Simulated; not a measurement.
# Na2Te: a line through an energy map

Aim: follow the energy of Na₂Te (Fm-3m, No. 225; 3 atoms in the cell) along one coordinate, amplitude of mode 4 (136 cm⁻¹), with the other held at amplitude of mode 5 (136 cm⁻¹) = 0.000 Å.

The COD entry's cell or inner coordinates are ideal or old and differ from later refinements, so a difference from it is no clean test against experiment.

Method: DFT PBEsol, scalar-relativistic, plane waves, PAW.

2 further runs of the same task are left out: 2 set aside as unsound or not needed.

**1. Starting point**

It takes space group Fm-3m (No. 225, cubic). Conventional cell: a = 7.249 Å, b = 7.249 Å, c = 7.249 Å, α = 90.00°, β = 90.00°, γ = 90.00°. Na (site symmetry -43m) is surrounded by 4 Te at 3.14 Å. Around Te (site symmetry m-3m) lie 8 Na at 3.14 Å.

Structure file:

```xyz
3
Lattice="0.0000 3.6243 3.6243 3.6243 0.0000 3.6243 3.6243 3.6243 0.0000" Properties=species:S:1:pos:R:3 pbc="T T T"
Na    1.8121    1.8121    1.8121
Na    5.4364    5.4364    5.4364
Te    0.0000    0.0000    0.0000
```

This cell was relaxed beforehand with the same method: volume 31.74 Å³/atom, gap on the mesh 2.02 eV.

**2. The scan**

The energy is mapped over two normal modes frozen in (zone-centre modes of the cell shown).

First coordinate, amplitude of mode 4 (136 cm⁻¹), largest displacement: 11 values from −0.265 Å. Second coordinate, amplitude of mode 5 (136 cm⁻¹), largest displacement: 11 values from −0.265 Å.

Nothing else is relaxed (the cell and all other modes fixed). Energies count from the relaxed high-symmetry cell. Points are written as (first, second).

The modes come from a phonon run on the reference cell, made beforehand.

The patterns, per unit of each coordinate (Å):

| atom | x1 | y1 | z1 | x2 | y2 | z2 |
| --- | --- | --- | --- | --- | --- | --- |
| Na1 | 1.000 | 0.000 | 0.000 | 0.000 | 1.000 | 0.000 |
| Na2 | 1.000 | 0.000 | 0.000 | 0.000 | 1.000 | 0.000 |
| Te3 | -0.360 | 0.000 | 0.000 | 0.000 | -0.360 | 0.000 |

**3. Point (−0.265 Å, 0.000 Å)**

Input file input.yaml:

```yaml
crystal:
  lattice:
    - [0.0, 3.6242597381, 3.6242597381]
    - [3.6242597381, 0.0, 3.6242597381]
    - [3.6242597381, 3.6242597381, 0.0]
  atoms:
    - { symbol: Na, position: [0.2865591899, 0.2134408101, 0.2134408101] }
    - { symbol: Na, position: [0.7865591899, 0.7134408101, 0.7134408101] }
    - { symbol: Te, position: [-0.0131737828, 0.0131737828, 0.0131737828] }
basis:
  ecutwfc: 340.0
kpoints:
  mp_grid: { grid: [8, 8, 8] }
hamiltonian:
  xc: pbesol
scf:
  occupations: { method: gaussian, width: 0.05 }
output:
  forces: true
  stress: true
  eigenvalues: true
```

On the command line:

```console
$ dft run input.yaml --threads 1 --pin off --max-ram 2048MiB --backend cpu --events-out ev --progress --plain --runs-dir out
```

Standard output (excerpt; [...] marks lines left out):

```text
Warning: basis.ecutwfc = 340 eV is below the records' recommended 420 eV, and the density's cutoff is lower with it unless basis.ecutrho_ratio is high enough to keep the records' density cutoff: compare with a run at a higher cutoff
Warning: RAYON_NUM_THREADS=1 ignored (pool sized by the plan → 1); use --threads N
[...]
Pseudopotentials: kind: paw
Pseudopotential: Na, paw, valence charge 9, recommended cutoff 420 eV (normal), Na.paw
Pseudopotential: Te, paw, valence charge 16, recommended cutoff 420 eV (normal), Te.paw
Functional definition: PBEsol
[...]
Crystal: 3 atoms, lattice volume = 95.211 Å³
Basis set: ecut = 340 eV, 1363 PW (Γ), exchange–correlation on 64×64×64 points (8 copies of the dense FFT grid, shifted against one another)
Bands: 21, of which v1, the nominal top of the filled ones, is band 17 counted from 1 (16 counted from 0)
Symmetry: 8 space group operations
Space group: I4mm (ITA 107), of the structure as read, at distance tolerance 4.6e-5 Å
k-points: 59 of 512 (time reversal used)
[...]
SCF iter   1: F=—  HF=-9855.802579 eV  |F-HF|=—  |Δ(HF+E_count)|=         —  Δρ=2.59e-3  dr2=5.48e-3  ethr=1.77e-3  ⟨swp⟩=6.0  Hψ=5822  notcnv=0
[...]
SCF iter   6: F=-9855.798587 eV  HF=-9855.798587 eV  |F-HF|=8.27e-9  |Δ(HF+E_count)|=   1.28e-9  Δρ=2.41e-6  dr2=4.75e-9  ethr=2.94e-10  ⟨swp⟩=6.1  Hψ=4983  notcnv=0
[...]
SCF converged after 6 iterations
Free energy (F): -9855.798587 eV
[...]
E sigma→0 (E₀):  -9855.798587 eV
Fermi energy:    3.854124 eV
[...]
--- Forces (eV/Å), atoms counted from 1 ---
  atom   1  Na     0.40580655     0.00000000    -0.00000000
  atom   2  Na     0.40580655     0.00000000     0.00000000
  atom   3  Te    -0.81165517     0.00000000     0.00000000
[...]
--- Stress (GPa, compression-positive) ---
        0.200869       0.000000       0.000000
        0.000000       1.097138      -0.000000
        0.000000      -0.000000       1.097138
  P = ⅓ Tr σ = 0.7984 GPa (7.984 kbar)
--- Band table (eV; the first three rows and the last of 59) ---
  k-point 0: bands = ["-47.8621", "-47.8590", "-31.7205", "-31.7173", "-31.7173", "-31.7117", "-31.7106", "-19.9623", "-19.9623", "-19.9611", "-19.9408", "-19.9359", "-19.9359", "-6.4123", "2.8079", "2.8079", "2.8684", "4.8399", "8.6052", "8.6052", "8.6387"]
[...]
```

Wall time 5.8 s (1 thread of Intel Xeon Platinum 8375C at 2.90GHz (Ice Lake), shared host); peak memory 0.47 GiB.

That is 148 meV from the zero.

**4. Grid point (−0.212 Å, 0.000 Å)**

Input file input.yaml:

```yaml
crystal:
  lattice:
    - [0.0, 3.6242597381, 3.6242597381]
    - [3.6242597381, 0.0, 3.6242597381]
    - [3.6242597381, 3.6242597381, 0.0]
  atoms:
    - { symbol: Na, position: [0.2792473519, 0.2207526481, 0.2207526481] }
    - { symbol: Na, position: [0.7792473519, 0.7207526481, 0.7207526481] }
    - { symbol: Te, position: [-0.0105390262, 0.0105390262, 0.0105390262] }
basis:
  ecutwfc: 340.0
kpoints:
  mp_grid: { grid: [8, 8, 8] }
hamiltonian:
  xc: pbesol
scf:
  occupations: { method: gaussian, width: 0.05 }
output:
  forces: true
  stress: true
  eigenvalues: true
```

On the command line:

```console
$ dft run input.yaml --threads 1 --pin off --max-ram 2048MiB --backend cpu --events-out ev --progress --plain --runs-dir out
```

Standard output (excerpt; [...] marks lines left out):

```text
Warning: basis.ecutwfc = 340 eV is below the records' recommended 420 eV, and the density's cutoff is lower with it unless basis.ecutrho_ratio is high enough to keep the records' density cutoff: compare with a run at a higher cutoff
Warning: RAYON_NUM_THREADS=1 ignored (pool sized by the plan → 1); use --threads N
[...]
[... 4 set-up lines as earlier in the session ...]
[...]
Crystal: 3 atoms, lattice volume = 95.211 Å³
Basis set: ecut = 340 eV, 1363 PW (Γ), exchange–correlation on 64×64×64 points (8 copies of the dense FFT grid, shifted against one another)
Bands: 21, of which v1, the nominal top of the filled ones, is band 17 counted from 1 (16 counted from 0)
[... 2 set-up lines as earlier in the session ...]
k-points: 59 of 512 (time reversal used)
[...]
SCF iter   1: F=—  HF=-9855.855513 eV  |F-HF|=—  |Δ(HF+E_count)|=         —  Δρ=2.57e-3  dr2=5.28e-3  ethr=1.77e-3  ⟨swp⟩=6.0  Hψ=5818  notcnv=0
[...]
SCF iter   6: F=-9855.851539 eV  HF=-9855.851539 eV  |F-HF|=9.26e-9  |Δ(HF+E_count)|=  5.46e-10  Δρ=2.31e-6  dr2=4.44e-9  ethr=2.94e-10  ⟨swp⟩=6.1  Hψ=4968  notcnv=0
[...]
SCF converged after 6 iterations
Free energy (F): -9855.851539 eV
[...]
E sigma→0 (E₀):  -9855.851539 eV
Fermi energy:    3.850183 eV
[...]
--- Forces (eV/Å), atoms counted from 1 ---
  atom   1  Na     0.32814615     0.00000000    -0.00000000
  atom   2  Na     0.32814615     0.00000000     0.00000000
  atom   3  Te    -0.65631331     0.00000000     0.00000000
[...]
--- Stress (GPa, compression-positive) ---
        0.132513       0.000000       0.000000
        0.000000       0.699657       0.000000
        0.000000       0.000000       0.699657
  P = ⅓ Tr σ = 0.5106 GPa (5.106 kbar)
--- Band table (eV; the first three rows and the last of 59) ---
  k-point 0: bands = ["-47.8636", "-47.8606", "-31.7238", "-31.7219", "-31.7219", "-31.7158", "-31.7152", "-19.9625", "-19.9625", "-19.9616", "-19.9412", "-19.9377", "-19.9377", "-6.4080", "2.8169", "2.8169", "2.8563", "4.8441", "8.5915", "8.5915", "8.6122"]
[...]
```

Run time: 5.6 s. Hardware: 1 thread of Intel Xeon Platinum 8375C at 2.90GHz (Ice Lake), shared host; peak memory 0.46 GiB.

On the map this point reads 95 meV.

**5. Grid point (−0.159 Å, 0.000 Å)**

Input file input.yaml:

```yaml
crystal:
  lattice:
    - [0.0, 3.6242597381, 3.6242597381]
    - [3.6242597381, 0.0, 3.6242597381]
    - [3.6242597381, 3.6242597381, 0.0]
  atoms:
    - { symbol: Na, position: [0.2719355139, 0.2280644861, 0.2280644861] }
    - { symbol: Na, position: [0.7719355139, 0.7280644861, 0.7280644861] }
    - { symbol: Te, position: [-0.0079042697, 0.0079042697, 0.0079042697] }
basis:
  ecutwfc: 340.0
kpoints:
  mp_grid: { grid: [8, 8, 8] }
hamiltonian:
  xc: pbesol
scf:
  occupations: { method: gaussian, width: 0.05 }
output:
  forces: true
  stress: true
  eigenvalues: true
```

On the command line:

```console
$ dft run input.yaml --threads 1 --pin off --max-ram 2048MiB --backend cpu --events-out ev --progress --plain --runs-dir out
```

Standard output (excerpt; [...] marks lines left out):

```text
Warning: basis.ecutwfc = 340 eV is below the records' recommended 420 eV, and the density's cutoff is lower with it unless basis.ecutrho_ratio is high enough to keep the records' density cutoff: compare with a run at a higher cutoff
Warning: RAYON_NUM_THREADS=1 ignored (pool sized by the plan → 1); use --threads N
[...]
[... 4 set-up lines as earlier in the session ...]
[...]
Crystal: 3 atoms, lattice volume = 95.211 Å³
Basis set: ecut = 340 eV, 1363 PW (Γ), exchange–correlation on 64×64×64 points (8 copies of the dense FFT grid, shifted against one another)
Bands: 21, of which v1, the nominal top of the filled ones, is band 17 counted from 1 (16 counted from 0)
[... 2 set-up lines as earlier in the session ...]
k-points: 59 of 512 (time reversal used)
[...]
SCF iter   1: F=—  HF=-9855.896995 eV  |F-HF|=—  |Δ(HF+E_count)|=         —  Δρ=2.55e-3  dr2=5.18e-3  ethr=1.77e-3  ⟨swp⟩=6.0  Hψ=5818  notcnv=0
[...]
SCF iter   6: F=-9855.893106 eV  HF=-9855.893106 eV  |F-HF|=9.51e-9  |Δ(HF+E_count)|=   5.38e-9  Δρ=2.24e-6  dr2=4.36e-9  ethr=2.94e-10  ⟨swp⟩=6.0  Hψ=4938  notcnv=0
[...]
SCF converged after 6 iterations
Free energy (F): -9855.893106 eV
[...]
E sigma→0 (E₀):  -9855.893106 eV
Fermi energy:    3.847026 eV
[...]
--- Forces (eV/Å), atoms counted from 1 ---
  atom   1  Na     0.24804136     0.00000000    -0.00000000
  atom   2  Na     0.24804136     0.00000000     0.00000000
  atom   3  Te    -0.49610635     0.00000000    -0.00000000
[...]
--- Stress (GPa, compression-positive) ---
        0.072340       0.000000       0.000000
        0.000000       0.388303      -0.000000
        0.000000      -0.000000       0.388303
  P = ⅓ Tr σ = 0.2830 GPa (2.830 kbar)
--- Band table (eV; the first three rows and the last of 59) ---
  k-point 0: bands = ["-47.8651", "-47.8621", "-31.7266", "-31.7256", "-31.7256", "-31.7192", "-31.7188", "-19.9628", "-19.9628", "-19.9622", "-19.9416", "-19.9394", "-19.9394", "-6.4046", "2.8242", "2.8242", "2.8467", "4.8473", "8.5802", "8.5802", "8.5915"]
[...]
```

Run time: 5.7 s. Hardware: 1 thread of Intel Xeon Platinum 8375C at 2.90GHz (Ice Lake), shared host; peak memory 0.47 GiB.

Energy on the map's scale: 54 meV.

**6. The run at (−0.106 Å, 0.000 Å)**

Input file input.yaml:

```yaml
crystal:
  lattice:
    - [0.0, 3.6242597381, 3.6242597381]
    - [3.6242597381, 0.0, 3.6242597381]
    - [3.6242597381, 3.6242597381, 0.0]
  atoms:
    - { symbol: Na, position: [0.264623676, 0.235376324, 0.235376324] }
    - { symbol: Na, position: [0.764623676, 0.735376324, 0.735376324] }
    - { symbol: Te, position: [-0.0052695131, 0.0052695131, 0.0052695131] }
basis:
  ecutwfc: 340.0
kpoints:
  mp_grid: { grid: [8, 8, 8] }
hamiltonian:
  xc: pbesol
scf:
  occupations: { method: gaussian, width: 0.05 }
output:
  forces: true
  stress: true
  eigenvalues: true
```

On the command line:

```console
$ dft run input.yaml --threads 1 --pin off --max-ram 2048MiB --backend cpu --events-out ev --progress --plain --runs-dir out
```

Standard output (excerpt; [...] marks lines left out):

```text
Warning: basis.ecutwfc = 340 eV is below the records' recommended 420 eV, and the density's cutoff is lower with it unless basis.ecutrho_ratio is high enough to keep the records' density cutoff: compare with a run at a higher cutoff
Warning: RAYON_NUM_THREADS=1 ignored (pool sized by the plan → 1); use --threads N
[...]
[... 4 set-up lines as earlier in the session ...]
[...]
Crystal: 3 atoms, lattice volume = 95.211 Å³
Basis set: ecut = 340 eV, 1363 PW (Γ), exchange–correlation on 64×64×64 points (8 copies of the dense FFT grid, shifted against one another)
Bands: 21, of which v1, the nominal top of the filled ones, is band 17 counted from 1 (16 counted from 0)
[... 2 set-up lines as earlier in the session ...]
k-points: 59 of 512 (time reversal used)
[...]
SCF iter   1: F=—  HF=-9855.926780 eV  |F-HF|=—  |Δ(HF+E_count)|=         —  Δρ=2.54e-3  dr2=5.10e-3  ethr=1.77e-3  ⟨swp⟩=6.0  Hψ=5811  notcnv=0
[...]
SCF iter   6: F=-9855.922992 eV  HF=-9855.922992 eV  |F-HF|=9.02e-9  |Δ(HF+E_count)|=   5.20e-9  Δρ=2.18e-6  dr2=4.19e-9  ethr=2.94e-10  ⟨swp⟩=5.9  Hψ=4897  notcnv=0
[...]
SCF converged after 6 iterations
Free energy (F): -9855.922992 eV
[...]
E sigma→0 (E₀):  -9855.922992 eV
Fermi energy:    3.844713 eV
[...]
--- Forces (eV/Å), atoms counted from 1 ---
  atom   1  Na     0.16624180     0.00000000    -0.00000000
  atom   2  Na     0.16624180     0.00000000     0.00000000
  atom   3  Te    -0.33251123     0.00000000     0.00000000
[...]
--- Stress (GPa, compression-positive) ---
        0.025403       0.000000       0.000000
        0.000000       0.164804       0.000000
        0.000000       0.000000       0.164804
  P = ⅓ Tr σ = 0.1183 GPa (1.183 kbar)
--- Band table (eV; the first three rows and the last of 59) ---
  k-point 0: bands = ["-47.8662", "-47.8632", "-31.7287", "-31.7283", "-31.7283", "-31.7217", "-31.7216", "-19.9629", "-19.9629", "-19.9627", "-19.9420", "-19.9409", "-19.9409", "-6.4022", "2.8297", "2.8297", "2.8398", "4.8496", "8.5718", "8.5718", "8.5767"]
[...]
```

It took 5.5 s on 1 thread of Intel Xeon Platinum 8375C at 2.90GHz (Ice Lake), shared host; peak memory 0.46 GiB.

That is 24 meV from the zero.

**7. The run at (−0.053 Å, 0.000 Å)**

Input file input.yaml:

```yaml
crystal:
  lattice:
    - [0.0, 3.6242597381, 3.6242597381]
    - [3.6242597381, 0.0, 3.6242597381]
    - [3.6242597381, 3.6242597381, 0.0]
  atoms:
    - { symbol: Na, position: [0.257311838, 0.242688162, 0.242688162] }
    - { symbol: Na, position: [0.757311838, 0.742688162, 0.742688162] }
    - { symbol: Te, position: [-0.0026347566, 0.0026347566, 0.0026347566] }
basis:
  ecutwfc: 340.0
kpoints:
  mp_grid: { grid: [8, 8, 8] }
hamiltonian:
  xc: pbesol
scf:
  occupations: { method: gaussian, width: 0.05 }
output:
  forces: true
  stress: true
  eigenvalues: true
```

On the command line:

```console
$ dft run input.yaml --threads 1 --pin off --max-ram 2048MiB --backend cpu --events-out ev --progress --plain --runs-dir out
```

Standard output (excerpt; [...] marks lines left out):

```text
Warning: basis.ecutwfc = 340 eV is below the records' recommended 420 eV, and the density's cutoff is lower with it unless basis.ecutrho_ratio is high enough to keep the records' density cutoff: compare with a run at a higher cutoff
Warning: RAYON_NUM_THREADS=1 ignored (pool sized by the plan → 1); use --threads N
[...]
[... 4 set-up lines as earlier in the session ...]
[...]
Crystal: 3 atoms, lattice volume = 95.211 Å³
Basis set: ecut = 340 eV, 1363 PW (Γ), exchange–correlation on 64×64×64 points (8 copies of the dense FFT grid, shifted against one another)
Bands: 21, of which v1, the nominal top of the filled ones, is band 17 counted from 1 (16 counted from 0)
[... 2 set-up lines as earlier in the session ...]
k-points: 59 of 512 (time reversal used)
[...]
SCF iter   1: F=—  HF=-9855.944690 eV  |F-HF|=—  |Δ(HF+E_count)|=         —  Δρ=2.54e-3  dr2=5.05e-3  ethr=1.77e-3  ⟨swp⟩=6.0  Hψ=5808  notcnv=0
[...]
SCF iter   6: F=-9855.940998 eV  HF=-9855.940998 eV  |F-HF|=7.01e-9  |Δ(HF+E_count)|=   1.61e-9  Δρ=2.04e-6  dr2=3.72e-9  ethr=2.21e-10  ⟨swp⟩=2.9  Hψ=4719  notcnv=0
[...]
SCF converged after 6 iterations
Free energy (F): -9855.940998 eV
[...]
E sigma→0 (E₀):  -9855.940998 eV
Fermi energy:    3.843432 eV
[...]
--- Forces (eV/Å), atoms counted from 1 ---
  atom   1  Na     0.08337535    -0.00000000    -0.00000000
  atom   2  Na     0.08337535    -0.00000000     0.00000000
  atom   3  Te    -0.16678911     0.00000000     0.00000000
[...]
--- Stress (GPa, compression-positive) ---
       -0.004410       0.000000       0.000000
        0.000000       0.030278       0.000000
        0.000000       0.000000       0.030278
  P = ⅓ Tr σ = 0.0187 GPa (0.187 kbar)
--- Band table (eV; the first three rows and the last of 59) ---
  k-point 0: bands = ["-47.8669", "-47.8639", "-31.7301", "-31.7300", "-31.7300", "-31.7233", "-31.7233", "-19.9630", "-19.9630", "-19.9630", "-19.9422", "-19.9420", "-19.9420", "-6.4008", "2.8331", "2.8331", "2.8356", "4.8510", "8.5666", "8.5666", "8.5679"]
[...]
```

It took 5.8 s on 1 thread of Intel Xeon Platinum 8375C at 2.90GHz (Ice Lake), shared host; peak memory 0.47 GiB.

Energy on the map's scale: 6 meV.

**8. What came out**

| amplitude of mode 4 (136 cm⁻¹), largest displacement (Å) | step | energy (meV) | slope (meV per Å) | pressure (GPa) | largest force on an atom (eV/Å) |
| --- | --- | --- | --- | --- | --- |
| −0.265 | 3 | 148 | −1104 | 0.80 | 0.81 |
| −0.212 | 4 | 95 | −893 | 0.51 | 0.66 |
| −0.159 | 5 | 54 | −675 | 0.28 | 0.50 |
| −0.106 | 6 | 24 | −452 | 0.12 | 0.33 |
| −0.053 | 7 | 6 | −227 | 0.02 | 0.17 |
| 0.000 | – | 0 | 0 | −0.01 | 0.00 |
| 0.053 | – | 6 | 227 | 0.02 | 0.17 |
| 0.106 | – | 24 | 452 | 0.12 | 0.33 |
| 0.159 | – | 54 | 675 | 0.28 | 0.50 |
| 0.212 | – | 95 | 893 | 0.51 | 0.66 |
| 0.265 | – | 148 | 1104 | 0.80 | 0.81 |

Energies count from the relaxed high-symmetry cell. Rows without a step come from runs not printed here or follow by symmetry. Slopes come from the forces (and the stress, where the cell changes), not from differences of energies.

**Reading.** Along the line the energy is lowest at 0.000 Å, 0 meV from the zero. The highest point computed, at −0.265 Å, lies 148 meV above the lowest. This is one cut through a surface in two coordinates; it holds the lowest point sampled, which need not be a minimum. The cutoff or the k-mesh is coarse on purpose, so the map is rough. A rigid map gives upper bounds: relaxing the other coordinates can only lower a point. These runs have no spin-orbit coupling; with Te it would split and shift bands. The settings are coarse, so take the values as rough.
